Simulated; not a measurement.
# CH₃F₃OSi: inputs that go wrong

Aim: try 3 inputs for CH₃F₃OSi as typed, read how each ends, and find what has to change.

The runs use an electronic-structure code, Gaussian basis; the settings change from run to run.

**1. The geometry**

An earlier PBE0-D4 in a triple-zeta def2 set relaxation fixed the geometry.

SMILES `CO[Si](F)(F)F`, 9 atoms, charge 0, spin multiplicity 1.

Atoms are counted from 1 here; the program's logs count them from 0.

Bond lengths: C1–O2 1.417 Å, C1–H7 1.089 Å, C1–H8 1.093 Å, C1–H9 1.093 Å, O2–Si3 1.596 Å, Si3–F4 1.574 Å, Si3–F5 1.566 Å, Si3–F6 1.574 Å. Angles: O2–C1–H7 107.6°, O2–C1–H8 110.9°, O2–C1–H9 111.0°, H7–C1–H8 109.0°, H7–C1–H9 109.0°, H8–C1–H9 109.3°, C1–O2–Si3 127.0°, O2–Si3–F4 112.2°, O2–Si3–F5 108.3°, O2–Si3–F6 112.2°, F4–Si3–F5 108.7°, F4–Si3–F6 106.7°, F5–Si3–F6 108.7°.

Geometry (Å):

```xyz
9
CH3F3OSi
C     0.2133   -1.1321    0.8013
O     0.7327   -0.1455   -0.0732
Si   -0.0762    1.0400   -0.7721
F    -1.2280    0.5070   -1.7024
F     0.9245    1.8736   -1.6415
F    -0.7512    1.9986    0.2774
H     1.0391   -1.7776    1.0982
H    -0.5475   -1.7362    0.3005
H    -0.2184   -0.6740    1.6948
```

**2. Input 1**

in.yaml reads:

```yaml
crystal:
  periodic: [false, false, false]
  atoms:
    - {symbol: C, position_ang: [0.221592, -1.092176, 0.851054]}
    - {symbol: O, position_ang: [0.717201, -0.149730, -0.062668]}
    - {symbol: Si, position_ang: [-0.042767, 1.071845, -0.832308]}
    - {symbol: F, position_ang: [-1.219770, 0.497775, -1.716611]}
    - {symbol: F, position_ang: [0.913167, 1.895999, -1.668563]}
    - {symbol: F, position_ang: [-0.750360, 2.022584, 0.273347]}
    - {symbol: H, position_ang: [1.022892, -1.773300, 1.065376]}
    - {symbol: H, position_ang: [-0.519502, -1.763077, 0.271994]}
    - {symbol: H, position_ang: [-0.176469, -0.669583, 1.693730]}
basis:
  gaussian: {orbitals: aug-pcseg-2, final_grid: {core_spheres: 1, valence_spheres: 1, degree: 5}}
hamiltonian: {xc: {name: r2SCAN}}
output: {forces: true}
```

Run with:

```console
dft run in.yaml --threads 4 --pin off --events-out ev --progress --plain --max-ram 10444MiB
```

The program printed, cut to the lines that bear on the results:

```text
Functional definition: r2SCAN
  name "r2SCAN"
  cite "Furness, Kaplan, Ning, Perdew & Sun, J. Phys. Chem. Lett. 11, 8208 (2020) doi:10.1021/acs.jpclett.0c02405"
  cite "Furness, Kaplan, Ning, Perdew & Sun, J. Phys. Chem. Lett. 11, 9248 (2020) doi:10.1021/acs.jpclett.0c03077"
  parent r2scan
[...]
1505 factors; their error is unknown
[...]
a density is far from that of the atoms, so the factors are made again for it
2297 factors; integrals over basis functions are off by at most 7.7e-4 eV
mean field -19123.13302474 eV, -702.7621765342 hartree, gradient 2.1e-5 eV, S^2 0.000000; 0 other end points of the search recorded, 0 dependent functions left out
[...]
reference -19123.13303624 eV, -702.7621769567 hartree; 29, 29 occupied and 320, 320 virtual orbitals, 2297 factors
Total energy: -19123.13303624 eV, -702.7621769567 hartree
Atom 0 at     0.221592    -1.092176     0.851054 Å, force     0.519675    -4.287491     0.803272 eV/Å
Atom 1 at     0.717201    -0.149730    -0.062668 Å, force   -13.170990     7.817837    -3.425199 eV/Å
Atom 2 at    -0.042767     1.071845    -0.832308 Å, force     0.145506   -11.820961   -13.690207 eV/Å
Atom 3 at    -1.219770     0.497775    -1.716611 Å, force    10.939106     2.198892     7.103539 eV/Å
Atom 4 at     0.913167     1.895999    -1.668563 Å, force    -7.936496    -4.162677    13.217324 eV/Å
Atom 5 at    -0.750360     2.022584     0.273347 Å, force     6.249170     1.540392    -0.294616 eV/Å
Atom 6 at     1.022892    -1.773300     1.065376 Å, force    -6.826219     7.589871    -1.938216 eV/Å
Atom 7 at    -0.519502    -1.763077     0.271994 Å, force     5.947327     4.777650     4.662624 eV/Å
Atom 8 at    -0.176469    -0.669583     1.693730 Å, force     4.132921    -3.653513    -6.438522 eV/Å
Dipole moment:    -0.047753    -0.265139     0.315263 e Å
```

Run time: 19 s. Hardware: 4 threads of Intel Xeon at 2.80GHz, shared host; peak memory 1.6 GiB.

What is wrong: It ended without an error, which proves nothing about the input. The integration grid is far too coarse. Its coordinates are also moved off the relaxed structure (shortest distance 1.02 Å, against 1.09 Å), and have to be restored too. Its energy carries the error of the grid. Fix: drop final_grid and take the default grid.

**3. Input 2**

in.yaml reads:

```yaml
crystal:
  periodic: [false, false, false]
  atoms:
    - {symbol: C, position_ang: [0.234957, -0.881034, 0.785489]}
    - {symbol: O, position_ang: [0.875695, -0.047651, -0.061230]}
    - {symbol: Si, position_ang: [-0.173210, 1.093366, -0.667371]}
    - {symbol: F, position_ang: [-1.295063, 0.586961, -1.425113]}
    - {symbol: F, position_ang: [0.470419, 1.854939, -1.460294]}
    - {symbol: F, position_ang: [-0.667648, 2.074914, 0.302340]}
    - {symbol: Xx, position_ang: [1.257527, -1.954387, 0.947992]}
    - {symbol: H, position_ang: [-0.635883, -1.851218, 0.446305]}
    - {symbol: H, position_ang: [-0.344928, -0.703461, 1.583073]}
basis:
  gaussian: {orbitals: aug-pcseg-2}
total_charge: 1
magnetization: {spin_polarized: true, initial_magnetization: 1}
hamiltonian: {xc: {name: BHLYP}}
accuracy: high
```

The command is unchanged.

The program printed:

```text
Error: YAML parse error: error: line 10 column 16: `Xx` is not an element symbol (H … Og, case-exact)
  --> <input>:10:16
   |
 8 |     - {symbol: F, position_ang: [0.470419, 1.854939, -1.460294]}
 9 |     - {symbol: F, position_ang: [-0.667648, 2.074914, 0.302340]}
10 |     - {symbol: Xx, position_ang: [1.257527, -1.954387, 0.947992]}
   |                ^ `Xx` is not an element symbol (H … Og, case-exact)
11 |     - {symbol: H, position_ang: [-0.635883, -1.851218, 0.446305]}
12 |     - {symbol: H, position_ang: [-0.344928, -0.703461, 1.583073]}
   |
```

Wall time 0.05 s (4 threads of Intel Xeon at 2.80GHz, shared host).

Diagnosis: The program refused the input. An element symbol is wrong. It also asks for charge 1 and multiplicity 2, another species or state than the molecule above. Its coordinates are also moved off the relaxed structure (shortest distance 1.00 Å, against 1.09 Å), and have to be restored too. To mend it, correct the symbol, and set charge and spin to those of the species named.

**4. Input 3**

in.yaml reads:

```yaml
crystal:
  periodic: [false, false, false]
  atoms:
    - {symbol: C, position_ang: [0.403114, -2.139341, 1.514224]}
    - {symbol: O, position_ang: [1.384662, -0.275002, -0.138407]}
    - {symbol: Si, position_ang: [-0.143947, 1.965305, -1.459116]}
    - {symbol: F, position_ang: [-2.320491, 0.958077, -3.217053]}
    - {symbol: F, position_ang: [1.747055, 3.540503, -3.101962]}
    - {symbol: F, position_ang: [-1.419500, 3.776795, 0.524296]}
    - {symbol: H, position_ang: [1.963686, -3.359114, 2.075306]}
    - {symbol: H, position_ang: [-1.034564, -3.280998, 0.567822]}
    - {symbol: H, position_ang: [-0.412775, -1.273725, 3.202764]}
basis:
  gaussian: {orbitals: pcseg-2}
total_charge: 1
magnetization: {spin_polarized: true, initial_magnetization: 1}
hamiltonian: {xc: {name: wB97}}
```

Launched as before.

The program printed:

```text
Functional definition: wB97
  name "wB97"
  cite "Chai & Head-Gordon, J. Chem. Phys. 128, 084106 (2008) doi:10.1063/1.2834918"
  cite "Becke, J. Chem. Phys. 107, 8554 (1997) doi:10.1063/1.475007"
  parameter omega = 0.4/bohr
  parameter cx1 = 1.13116
  parameter cx2 = -2.74915
  parameter cx3 = 12.0900
  parameter cx4 = -5.71642
  parameter css1 = -2.55352
  parameter css2 = 11.8926
  parameter css3 = -26.9452
  parameter css4 = 17.0927
  parameter cos1 = 3.99051
  parameter cos2 = -17.0066
  parameter cos3 = 1.07292
  parameter cos4 = 8.88211
  # The coefficients of nought are those of the uniform gas.
  exchange = spin_sum(e_x_unif_sr(omega)*poly(b97_u_x, 1, cx1, cx2, cx3, cx4)) + exact_x_lr(omega)
  correlation = spin_sum(e_c_pw_same_spin*poly(b97_u_same, 1, css1, css2, css3, css4))
      + integral(e_c_pw_opposite_spin*poly(b97_u_opposite, 1, cos1, cos2, cos3, cos4))
1193 factors; their error is unknown
346 factors; integrals over basis functions are off by at most 7.0e-5 eV
mean field evaluation 1: about -19044.1087 eV, gradient 1.1e2 eV
mean field evaluation 2: about -17041.4472 eV, gradient 3.4e2 eV
mean field evaluation 4: about -18406.8127 eV, gradient 2.4e2 eV
mean field evaluation 8: about -19117.7906 eV, gradient 8.5e0 eV
mean field evaluation 16: about -19124.9084 eV, gradient 5.3e-1 eV
mean field evaluation 32: about -19124.7585 eV, gradient 8.7e0 eV
mean field evaluation 64: about -19123.4315 eV, gradient 5.5e0 eV
Error: SIGTERM received: run cancelled behind 92 evaluations of the mean field
```

It took 91 s on 4 threads of Intel Xeon at 2.80GHz, shared host.

Diagnosis: The run hit its time limit. The coordinates are in bohr but typed as ångström. The shortest distance is 2.06 Å (C1–H7), against 1.09 Å in the relaxed molecule. It also asks for charge 1 and multiplicity 2, another species or state than the molecule above. Fix: take the coordinates from the file in ångström, and set charge and spin to those of the species named.

**5. How the tries ended**

| input | level | ended | cause | time |
| --- | --- | --- | --- | --- |
| 1 | r2SCAN/aug-pcseg-2 | converged | the integration grid is far too coarse | 19 s |
| 2 | BHLYP/aug-pcseg-2 | refused | an element symbol is wrong | 0.05 s |
| 3 | wB97/pcseg-2 | timeout | the coordinates are in bohr but typed as ångström | 91 s |

In words: 1 converged, 1 refused, 1 timeout. A refusal costs next to no computing time. The dangerous case is the input that converges on a wrong geometry, charge, spin, basis or grid: often only a look at the input shows it.
